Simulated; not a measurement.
# GaH4+ (singlet): wB97X-V, wB97M-V over a scan of the distance H3–H5, cc-pVDZ

Aim: run GaH4+ (singlet) with these functionals over a scan of the distance H3–H5, and hold them against the top wave-function level at the same points.

Program: an electronic-structure code, Gaussian basis. Level of theory: cc-pVDZ, all electrons in the functionals. These are calculated values, not measurements.

The runs, in order: wB97X-V, wB97M-V, at 0.620 Å; 0.687 Å; 0.765 Å; 0.841 Å; 0.911 Å; 1.035 Å; 1.227 Å; 1.446 Å; 1.662 Å; 2.057 Å; 2.615 Å.

45 further runs of the same task are left out: 24 for a known fault of the program, 16 that didn't finish, 5 set aside as unsound or not needed.

## (1) The system

The geometry derives from a PBE0/def2-TZVP stationary point (not a proven minimum). One bond is set to the value named and the two fragments are kept rigid. No spin-orbit coupling is included. The filled d shell of Ga may be among the frozen orbitals whatever the setting's name suggests; the logs give the count.

5 atoms, charge 1, spin multiplicity 1.

Atoms are counted from 1 here; the program's logs count them from 0.

Bond lengths: Ga1–H2 1.527 Å, Ga1–H4 1.527 Å, H3–H5 0.765 Å. Angles: H2–Ga1–H4 169.3°.

No dispersion term is added; wB97X-V, wB97M-V hold VV10 nonlocal correlation.

The geometry shown and the zero of energy belong to the point 0.765 Å. The yardstick, FCI, and other wave-function levels (R restricted, U unrestricted, valence and pair active spaces) come from earlier runs.

## (2) wB97X-V, 0.620 Å

File in.yaml:

```yaml
crystal:
  periodic: [false, false, false]
  atoms:
    - {symbol: Ga, position_ang: [0.000000, -0.001982, -0.055194]}
    - {symbol: H, position_ang: [0.000000, 1.518691, -0.197915]}
    - {symbol: H, position_ang: [0.000000, 0.380540, 2.106890]}
    - {symbol: H, position_ang: [0.000000, -1.522655, -0.197915]}
    - {symbol: H, position_ang: [0.000000, -0.239460, 2.106890]}
basis:
  gaussian: {orbitals: cc-pVDZ}
total_charge: 1
hamiltonian: {xc: {name: wB97X-V}}
```

Started as:

```bash
$ dft run in.yaml --threads 1 --pin off --events-out ev --progress --plain --max-ram 2393MiB
```

Standard output:

```text
Functional definition: wB97X-V
  name "wB97X-V"
  cite "Mardirossian & Head-Gordon, Phys. Chem. Chem. Phys. 16, 9904 (2014) doi:10.1039/C3CP54374A"
  cite "Becke, J. Chem. Phys. 107, 8554 (1997) doi:10.1063/1.475007"
  cite "Vydrov & Van Voorhis, J. Chem. Phys. 133, 244103 (2010) doi:10.1063/1.3521275"
  parameter omega = 0.3/bohr
  parameter cx = 0.167
  parameter cx1 = 0.603
  parameter cx2 = 1.194
  parameter css0 = 0.556
  parameter css1 = -0.257
  parameter cos0 = 1.219
  parameter cos1 = -1.850
  parameter b = 6.0
  parameter c = 0.01
  exchange = spin_sum(e_x_unif_sr(omega)*poly(b97_u_x, 1 - cx, cx1, cx2)) + cx*exact_x_sr(omega) + exact_x_lr(omega)
  correlation = spin_sum(e_c_pw_same_spin*poly(b97_u_same, css0, css1))
      + integral(e_c_pw_opposite_spin*poly(b97_u_opposite, cos0, cos1)) + vv10(b, c)
492 factors; integrals over basis functions are off by at most 1.4e-3 eV
162 factors; integrals over basis functions are off by at most 1.3e-5 eV
mean field evaluation 1: about -52427.2278 eV, gradient 7.7e0 eV
mean field evaluation 2: about -52427.4770 eV, gradient 1.9e0 eV
mean field evaluation 4: about -52427.4888 eV, gradient 6.3e-1 eV
mean field evaluation 8: about -52427.5207 eV, gradient 8.5e-3 eV
mean field -52427.52073076 eV, -1926.6758502054 hartree, gradient 3.0e-5 eV, S^2 0.000000; 0 other end points of the search recorded, 0 dependent functions left out
reference -52427.52072902 eV, -1926.6758501417 hartree; 17, 17 occupied and 30, 30 virtual orbitals, 492 factors
Total energy: -52427.52072902 eV, -1926.6758501417 hartree
```

Wall time 3.2 s (1 thread of Arm Neoverse V1, shared host).

## (3) wB97X-V, 0.687 Å

File in.yaml:

```yaml
crystal:
  periodic: [false, false, false]
  atoms:
    - {symbol: Ga, position_ang: [0.000000, -0.001067, -0.055194]}
    - {symbol: H, position_ang: [0.000000, 1.519606, -0.197915]}
    - {symbol: H, position_ang: [0.000000, 0.381455, 2.106890]}
    - {symbol: H, position_ang: [0.000000, -1.521740, -0.197915]}
    - {symbol: H, position_ang: [0.000000, -0.305545, 2.106890]}
basis:
  gaussian: {orbitals: cc-pVDZ}
total_charge: 1
hamiltonian: {xc: {name: wB97X-V}}
```

Launched as before.

Standard output, shortened:

```text
Functional definition: wB97X-V
  name "wB97X-V"
  cite "Mardirossian & Head-Gordon, Phys. Chem. Chem. Phys. 16, 9904 (2014) doi:10.1039/C3CP54374A"
  cite "Becke, J. Chem. Phys. 107, 8554 (1997) doi:10.1063/1.475007"
  cite "Vydrov & Van Voorhis, J. Chem. Phys. 133, 244103 (2010) doi:10.1063/1.3521275"
[...]
      + integral(e_c_pw_opposite_spin*poly(b97_u_opposite, cos0, cos1)) + vv10(b, c)
492 factors; integrals over basis functions are off by at most 1.3e-3 eV
162 factors; integrals over basis functions are off by at most 1.1e-5 eV
[...]
mean field -52427.92448812 eV, -1926.6906880148 hartree, gradient 2.1e-5 eV, S^2 0.000000; 0 other end points of the search recorded, 0 dependent functions left out
reference -52427.92448639 eV, -1926.6906879512 hartree; 17, 17 occupied and 30, 30 virtual orbitals, 492 factors
Total energy: -52427.92448639 eV, -1926.6906879512 hartree
```

Run time: 3.6 s. Hardware: 1 thread of Arm Neoverse V1, shared host.

## (4) wB97X-V, 0.765 Å

File in.yaml:

```yaml
crystal:
  periodic: [false, false, false]
  atoms:
    - {symbol: Ga, position_ang: [0.000000, 0.000000, -0.055194]}
    - {symbol: H, position_ang: [0.000000, 1.520673, -0.197915]}
    - {symbol: H, position_ang: [0.000000, 0.382522, 2.106890]}
    - {symbol: H, position_ang: [0.000000, -1.520673, -0.197915]}
    - {symbol: H, position_ang: [0.000000, -0.382522, 2.106890]}
basis:
  gaussian: {orbitals: cc-pVDZ}
total_charge: 1
hamiltonian: {xc: {name: wB97X-V}}
```

Launched as before.

Standard output, shortened:

```text
Functional definition: wB97X-V
  name "wB97X-V"
  cite "Mardirossian & Head-Gordon, Phys. Chem. Chem. Phys. 16, 9904 (2014) doi:10.1039/C3CP54374A"
  cite "Becke, J. Chem. Phys. 107, 8554 (1997) doi:10.1063/1.475007"
  cite "Vydrov & Van Voorhis, J. Chem. Phys. 133, 244103 (2010) doi:10.1063/1.3521275"
[...]
      + integral(e_c_pw_opposite_spin*poly(b97_u_opposite, cos0, cos1)) + vv10(b, c)
492 factors; integrals over basis functions are off by at most 1.5e-3 eV
161 factors; integrals over basis functions are off by at most 1.0e-5 eV
[...]
mean field -52428.07638656 eV, -1926.6962701794 hartree, gradient 1.7e-5 eV, S^2 0.000000; 0 other end points of the search recorded, 0 dependent functions left out
reference -52428.07638482 eV, -1926.6962701157 hartree; 17, 17 occupied and 30, 30 virtual orbitals, 492 factors
Total energy: -52428.07638482 eV, -1926.6962701157 hartree
```

Run time: 3.2 s. Hardware: 1 thread of Arm Neoverse V1, shared host.

## (5) wB97X-V, 0.841 Å

File in.yaml:

```yaml
crystal:
  periodic: [false, false, false]
  atoms:
    - {symbol: Ga, position_ang: [0.000000, 0.001038, -0.055194]}
    - {symbol: H, position_ang: [0.000000, 1.521711, -0.197915]}
    - {symbol: H, position_ang: [0.000000, 0.383560, 2.106890]}
    - {symbol: H, position_ang: [0.000000, -1.519635, -0.197915]}
    - {symbol: H, position_ang: [0.000000, -0.457440, 2.106890]}
basis:
  gaussian: {orbitals: cc-pVDZ}
total_charge: 1
hamiltonian: {xc: {name: wB97X-V}}
```

Launched as before.

Standard output, shortened:

```text
Functional definition: wB97X-V
  name "wB97X-V"
  cite "Mardirossian & Head-Gordon, Phys. Chem. Chem. Phys. 16, 9904 (2014) doi:10.1039/C3CP54374A"
  cite "Becke, J. Chem. Phys. 107, 8554 (1997) doi:10.1063/1.475007"
  cite "Vydrov & Van Voorhis, J. Chem. Phys. 133, 244103 (2010) doi:10.1063/1.3521275"
[...]
      + integral(e_c_pw_opposite_spin*poly(b97_u_opposite, cos0, cos1)) + vv10(b, c)
494 factors; integrals over basis functions are off by at most 1.3e-3 eV
162 factors; integrals over basis functions are off by at most 9.7e-6 eV
[...]
mean field -52428.01527839 eV, -1926.6940244959 hartree, gradient 2.0e-5 eV, S^2 0.000000; 0 other end points of the search recorded, 0 dependent functions left out
reference -52428.01527666 eV, -1926.6940244322 hartree; 17, 17 occupied and 30, 30 virtual orbitals, 494 factors
Total energy: -52428.01527666 eV, -1926.6940244322 hartree
```

Run time: 3.6 s. Hardware: 1 thread of Arm Neoverse V1, shared host.

From 0.765 Å: +5.9 kJ/mol.

## (6) wB97X-V, 0.911 Å

File in.yaml:

```yaml
crystal:
  periodic: [false, false, false]
  atoms:
    - {symbol: Ga, position_ang: [0.000000, 0.001995, -0.055194]}
    - {symbol: H, position_ang: [0.000000, 1.522668, -0.197915]}
    - {symbol: H, position_ang: [0.000000, 0.384517, 2.106890]}
    - {symbol: H, position_ang: [0.000000, -1.518678, -0.197915]}
    - {symbol: H, position_ang: [0.000000, -0.526483, 2.106890]}
basis:
  gaussian: {orbitals: cc-pVDZ}
total_charge: 1
hamiltonian: {xc: {name: wB97X-V}}
```

Launched as before.

Standard output, shortened:

```text
Functional definition: wB97X-V
  name "wB97X-V"
  cite "Mardirossian & Head-Gordon, Phys. Chem. Chem. Phys. 16, 9904 (2014) doi:10.1039/C3CP54374A"
  cite "Becke, J. Chem. Phys. 107, 8554 (1997) doi:10.1063/1.475007"
  cite "Vydrov & Van Voorhis, J. Chem. Phys. 133, 244103 (2010) doi:10.1063/1.3521275"
[...]
      + integral(e_c_pw_opposite_spin*poly(b97_u_opposite, cos0, cos1)) + vv10(b, c)
494 factors; integrals over basis functions are off by at most 1.3e-3 eV
162 factors; integrals over basis functions are off by at most 9.5e-6 eV
[...]
mean field -52427.84414716 eV, -1926.6877355390 hartree, gradient 2.4e-5 eV, S^2 0.000000; 0 other end points of the search recorded, 0 dependent functions left out
reference -52427.84414543 eV, -1926.6877354754 hartree; 17, 17 occupied and 30, 30 virtual orbitals, 494 factors
Total energy: -52427.84414543 eV, -1926.6877354754 hartree
```

Wall time 3.2 s (1 thread of Arm Neoverse V1, shared host).

From 0.765 Å: +22.4 kJ/mol.

## (7) wB97X-V, 1.035 Å

File in.yaml:

```yaml
crystal:
  periodic: [false, false, false]
  atoms:
    - {symbol: Ga, position_ang: [0.000000, 0.003689, -0.055194]}
    - {symbol: H, position_ang: [0.000000, 1.524362, -0.197915]}
    - {symbol: H, position_ang: [0.000000, 0.386211, 2.106890]}
    - {symbol: H, position_ang: [0.000000, -1.516984, -0.197915]}
    - {symbol: H, position_ang: [0.000000, -0.648789, 2.106890]}
basis:
  gaussian: {orbitals: cc-pVDZ}
total_charge: 1
hamiltonian: {xc: {name: wB97X-V}}
```

The command is unchanged.

Standard output, shortened:

```text
Functional definition: wB97X-V
  name "wB97X-V"
  cite "Mardirossian & Head-Gordon, Phys. Chem. Chem. Phys. 16, 9904 (2014) doi:10.1039/C3CP54374A"
  cite "Becke, J. Chem. Phys. 107, 8554 (1997) doi:10.1063/1.475007"
  cite "Vydrov & Van Voorhis, J. Chem. Phys. 133, 244103 (2010) doi:10.1063/1.3521275"
[...]
      + integral(e_c_pw_opposite_spin*poly(b97_u_opposite, cos0, cos1)) + vv10(b, c)
495 factors; integrals over basis functions are off by at most 1.3e-3 eV
161 factors; integrals over basis functions are off by at most 1.1e-5 eV
[...]
mean field -52427.38778096 eV, -1926.6709643904 hartree, gradient 2.8e-5 eV, S^2 0.000000; 0 other end points of the search recorded, 0 dependent functions left out
reference -52427.38777923 eV, -1926.6709643268 hartree; 17, 17 occupied and 30, 30 virtual orbitals, 495 factors
Total energy: -52427.38777923 eV, -1926.6709643268 hartree
```

Wall time 3.3 s (1 thread of Arm Neoverse V1, shared host).

From 0.765 Å: +66.4 kJ/mol.

## (8) wB97X-V, 1.227 Å

File in.yaml:

```yaml
crystal:
  periodic: [false, false, false]
  atoms:
    - {symbol: Ga, position_ang: [0.000000, 0.006313, -0.055194]}
    - {symbol: H, position_ang: [0.000000, 1.526986, -0.197915]}
    - {symbol: H, position_ang: [0.000000, 0.388835, 2.106890]}
    - {symbol: H, position_ang: [0.000000, -1.514360, -0.197915]}
    - {symbol: H, position_ang: [0.000000, -0.838165, 2.106890]}
basis:
  gaussian: {orbitals: cc-pVDZ}
total_charge: 1
hamiltonian: {xc: {name: wB97X-V}}
```

Same command.

Standard output, shortened:

```text
Functional definition: wB97X-V
  name "wB97X-V"
  cite "Mardirossian & Head-Gordon, Phys. Chem. Chem. Phys. 16, 9904 (2014) doi:10.1039/C3CP54374A"
  cite "Becke, J. Chem. Phys. 107, 8554 (1997) doi:10.1063/1.475007"
  cite "Vydrov & Van Voorhis, J. Chem. Phys. 133, 244103 (2010) doi:10.1063/1.3521275"
[...]
      + integral(e_c_pw_opposite_spin*poly(b97_u_opposite, cos0, cos1)) + vv10(b, c)
497 factors; integrals over basis functions are off by at most 1.3e-3 eV
161 factors; integrals over basis functions are off by at most 1.1e-5 eV
[...]
mean field -52426.52521145 eV, -1926.6392655458 hartree, gradient 5.3e-5 eV, S^2 0.000000; 0 other end points of the search recorded, 0 dependent functions left out
reference -52426.52520971 eV, -1926.6392654819 hartree; 17, 17 occupied and 30, 30 virtual orbitals, 497 factors
Total energy: -52426.52520971 eV, -1926.6392654819 hartree
```

It took 4.3 s on 1 thread of Arm Neoverse V1, shared host.

From 0.765 Å: +149.7 kJ/mol.

## (9) wB97X-V, 1.446 Å

File in.yaml:

```yaml
crystal:
  periodic: [false, false, false]
  atoms:
    - {symbol: Ga, position_ang: [0.000000, 0.009306, -0.055194]}
    - {symbol: H, position_ang: [0.000000, 1.529979, -0.197915]}
    - {symbol: H, position_ang: [0.000000, 0.391828, 2.106890]}
    - {symbol: H, position_ang: [0.000000, -1.511367, -0.197915]}
    - {symbol: H, position_ang: [0.000000, -1.054172, 2.106890]}
basis:
  gaussian: {orbitals: cc-pVDZ}
total_charge: 1
magnetization: {spin_polarized: true, initial_magnetization: 0}
hamiltonian: {xc: {name: wB97X-V}}
```

Same command.

Standard output, shortened:

```text
Functional definition: wB97X-V
  name "wB97X-V"
  cite "Mardirossian & Head-Gordon, Phys. Chem. Chem. Phys. 16, 9904 (2014) doi:10.1039/C3CP54374A"
  cite "Becke, J. Chem. Phys. 107, 8554 (1997) doi:10.1063/1.475007"
  cite "Vydrov & Van Voorhis, J. Chem. Phys. 133, 244103 (2010) doi:10.1063/1.3521275"
[...]
      + integral(e_c_pw_opposite_spin*poly(b97_u_opposite, cos0, cos1)) + vv10(b, c)
497 factors; integrals over basis functions are off by at most 1.4e-3 eV
161 factors; integrals over basis functions are off by at most 1.4e-5 eV
[...]
mean field -52425.52682925 eV, -1926.6025756766 hartree, gradient 3.2e-5 eV, S^2 0.000000; 1 other end points of the search recorded, 0 dependent functions left out
reference -52425.52682750 eV, -1926.6025756124 hartree; 17, 17 occupied and 30, 30 virtual orbitals, 497 factors
Total energy: -52425.52682750 eV, -1926.6025756124 hartree
```

Run time: 7 s. Hardware: 1 thread of Arm Neoverse V1, shared host.

From the report: ⟨S²⟩ of the determinant 0.000 (pure singlet: 0.00).

From 0.765 Å: +246.0 kJ/mol.

## (10) wB97X-V, 1.662 Å

File in.yaml:

```yaml
crystal:
  periodic: [false, false, false]
  atoms:
    - {symbol: Ga, position_ang: [0.000000, 0.012258, -0.055194]}
    - {symbol: H, position_ang: [0.000000, 1.532931, -0.197915]}
    - {symbol: H, position_ang: [0.000000, 0.394780, 2.106890]}
    - {symbol: H, position_ang: [0.000000, -1.508415, -0.197915]}
    - {symbol: H, position_ang: [0.000000, -1.267220, 2.106890]}
basis:
  gaussian: {orbitals: cc-pVDZ}
total_charge: 1
magnetization: {spin_polarized: true, initial_magnetization: 0}
hamiltonian: {xc: {name: wB97X-V}}
```

Same command.

Standard output, shortened:

```text
Functional definition: wB97X-V
  name "wB97X-V"
  cite "Mardirossian & Head-Gordon, Phys. Chem. Chem. Phys. 16, 9904 (2014) doi:10.1039/C3CP54374A"
  cite "Becke, J. Chem. Phys. 107, 8554 (1997) doi:10.1063/1.475007"
  cite "Vydrov & Van Voorhis, J. Chem. Phys. 133, 244103 (2010) doi:10.1063/1.3521275"
[...]
      + integral(e_c_pw_opposite_spin*poly(b97_u_opposite, cos0, cos1)) + vv10(b, c)
496 factors; integrals over basis functions are off by at most 1.4e-3 eV
161 factors; integrals over basis functions are off by at most 1.3e-5 eV
[...]
mean field -52424.62865615 eV, -1926.5695684240 hartree, gradient 2.6e-5 eV, S^2 0.110708; 3 other end points of the search recorded, 0 dependent functions left out
reference -52424.62865450 eV, -1926.5695683634 hartree; 17, 17 occupied and 30, 30 virtual orbitals, 496 factors
Total energy: -52424.62865450 eV, -1926.5695683634 hartree
```

It took 17 s on 1 thread of Arm Neoverse V1, shared host.

From the report: ⟨S²⟩ of the determinant 0.111 (pure singlet: 0.00).

From 0.765 Å: +332.7 kJ/mol.

## (11) wB97X-V, 2.057 Å

File in.yaml:

```yaml
crystal:
  periodic: [false, false, false]
  atoms:
    - {symbol: Ga, position_ang: [0.000000, 0.017656, -0.055194]}
    - {symbol: H, position_ang: [0.000000, 1.538329, -0.197915]}
    - {symbol: H, position_ang: [0.000000, 0.400178, 2.106890]}
    - {symbol: H, position_ang: [0.000000, -1.503017, -0.197915]}
    - {symbol: H, position_ang: [0.000000, -1.656822, 2.106890]}
basis:
  gaussian: {orbitals: cc-pVDZ}
total_charge: 1
magnetization: {spin_polarized: true, initial_magnetization: 0}
hamiltonian: {xc: {name: wB97X-V}}
```

Launched as before.

Standard output, shortened:

```text
Functional definition: wB97X-V
  name "wB97X-V"
  cite "Mardirossian & Head-Gordon, Phys. Chem. Chem. Phys. 16, 9904 (2014) doi:10.1039/C3CP54374A"
  cite "Becke, J. Chem. Phys. 107, 8554 (1997) doi:10.1063/1.475007"
  cite "Vydrov & Van Voorhis, J. Chem. Phys. 133, 244103 (2010) doi:10.1063/1.3521275"
[...]
      + integral(e_c_pw_opposite_spin*poly(b97_u_opposite, cos0, cos1)) + vv10(b, c)
494 factors; integrals over basis functions are off by at most 1.4e-3 eV
161 factors; integrals over basis functions are off by at most 1.5e-5 eV
[...]
mean field -52423.78443830 eV, -1926.5385439900 hartree, gradient 5.3e-5 eV, S^2 0.695329; 3 other end points of the search recorded, 0 dependent functions left out
reference -52423.78443719 eV, -1926.5385439493 hartree; 17, 17 occupied and 30, 30 virtual orbitals, 494 factors
Total energy: -52423.78443719 eV, -1926.5385439493 hartree
```

Wall time 17 s (1 thread of Arm Neoverse V1, shared host).

From the report: ⟨S²⟩ of the determinant 0.695 (pure singlet: 0.00). The determinant is far from a pure spin state, so its energy mixes those of several spin states (harmless only where they are near-degenerate, as at dissociation).

From 0.765 Å: +414.1 kJ/mol.

## (12) wB97X-V, 2.615 Å

File in.yaml:

```yaml
crystal:
  periodic: [false, false, false]
  atoms:
    - {symbol: Ga, position_ang: [0.000000, 0.025282, -0.055194]}
    - {symbol: H, position_ang: [0.000000, 1.545955, -0.197915]}
    - {symbol: H, position_ang: [0.000000, 0.407804, 2.106890]}
    - {symbol: H, position_ang: [0.000000, -1.495391, -0.197915]}
    - {symbol: H, position_ang: [0.000000, -2.207196, 2.106890]}
basis:
  gaussian: {orbitals: cc-pVDZ}
total_charge: 1
magnetization: {spin_polarized: true, initial_magnetization: 0}
hamiltonian: {xc: {name: wB97X-V}}
```

Same command.

Standard output, shortened:

```text
Functional definition: wB97X-V
  name "wB97X-V"
  cite "Mardirossian & Head-Gordon, Phys. Chem. Chem. Phys. 16, 9904 (2014) doi:10.1039/C3CP54374A"
  cite "Becke, J. Chem. Phys. 107, 8554 (1997) doi:10.1063/1.475007"
  cite "Vydrov & Van Voorhis, J. Chem. Phys. 133, 244103 (2010) doi:10.1063/1.3521275"
[...]
      + integral(e_c_pw_opposite_spin*poly(b97_u_opposite, cos0, cos1)) + vv10(b, c)
494 factors; integrals over basis functions are off by at most 1.4e-3 eV
161 factors; integrals over basis functions are off by at most 2.2e-5 eV
[...]
mean field -52423.45856366 eV, -1926.5265683180 hartree, gradient 8.4e-5 eV, S^2 0.934003; 3 other end points of the search recorded, 0 dependent functions left out
reference -52423.45856292 eV, -1926.5265682908 hartree; 17, 17 occupied and 30, 30 virtual orbitals, 494 factors
Total energy: -52423.45856292 eV, -1926.5265682908 hartree
```

Run time: 16 s. Hardware: 1 thread of Arm Neoverse V1, shared host.

From the report: ⟨S²⟩ of the determinant 0.934 (pure singlet: 0.00). The determinant is far from a pure spin state, so its energy mixes those of several spin states (harmless only where they are near-degenerate, as at dissociation).

From 0.765 Å: +445.6 kJ/mol.

## (13) wB97M-V, 0.620 Å

File in.yaml:

```yaml
crystal:
  periodic: [false, false, false]
  atoms:
    - {symbol: Ga, position_ang: [0.000000, -0.001982, -0.055194]}
    - {symbol: H, position_ang: [0.000000, 1.518691, -0.197915]}
    - {symbol: H, position_ang: [0.000000, 0.380540, 2.106890]}
    - {symbol: H, position_ang: [0.000000, -1.522655, -0.197915]}
    - {symbol: H, position_ang: [0.000000, -0.239460, 2.106890]}
basis:
  gaussian: {orbitals: cc-pVDZ}
total_charge: 1
hamiltonian: {xc: {name: wB97M-V}}
output: {orbitals: {seedname: orbitals}}
```

Launched as before.

Standard output, shortened:

```text
Functional definition: wB97M-V
  name "wB97M-V"
  cite "Mardirossian & Head-Gordon, J. Chem. Phys. 144, 214110 (2016) doi:10.1063/1.4952647"
  cite "Becke, J. Chem. Phys. 107, 8554 (1997) doi:10.1063/1.475007"
  cite "Vydrov & Van Voorhis, J. Chem. Phys. 133, 244103 (2010) doi:10.1063/1.3521275"
  # Of w^i u^j: cxij and so on, Table III.
[...]
  gx(w, u) = 1 - cx + cx01*u + cx10*w
  gss(w, u) = css00 + css04*u^4 + css10*w + css20*w^2 + css43*w^4*u^3
  gos(w, u) = cos00 + cos10*w + (cos20 + cos21*u)*w^2 + (cos60 + cos61*u)*w^6
[...]
      + integral(e_c_pw_mod_opposite_spin*gos(b97_w_opposite, b97_u_opposite)) + vv10(b, c)
492 factors; integrals over basis functions are off by at most 1.4e-3 eV
162 factors; integrals over basis functions are off by at most 1.3e-5 eV
[...]
mean field -52428.99038078 eV, -1926.7298588475 hartree, gradient 3.4e-5 eV, S^2 0.000000; 0 other end points of the search recorded, 0 dependent functions left out
reference -52428.99042368 eV, -1926.7298604243 hartree; 17, 17 occupied and 30, 30 virtual orbitals, 492 factors
Total energy: -52428.99042368 eV, -1926.7298604243 hartree
```

Wall time 3.7 s (1 thread of Arm Neoverse V1, shared host).

(Part 1 of 2 ends here.)
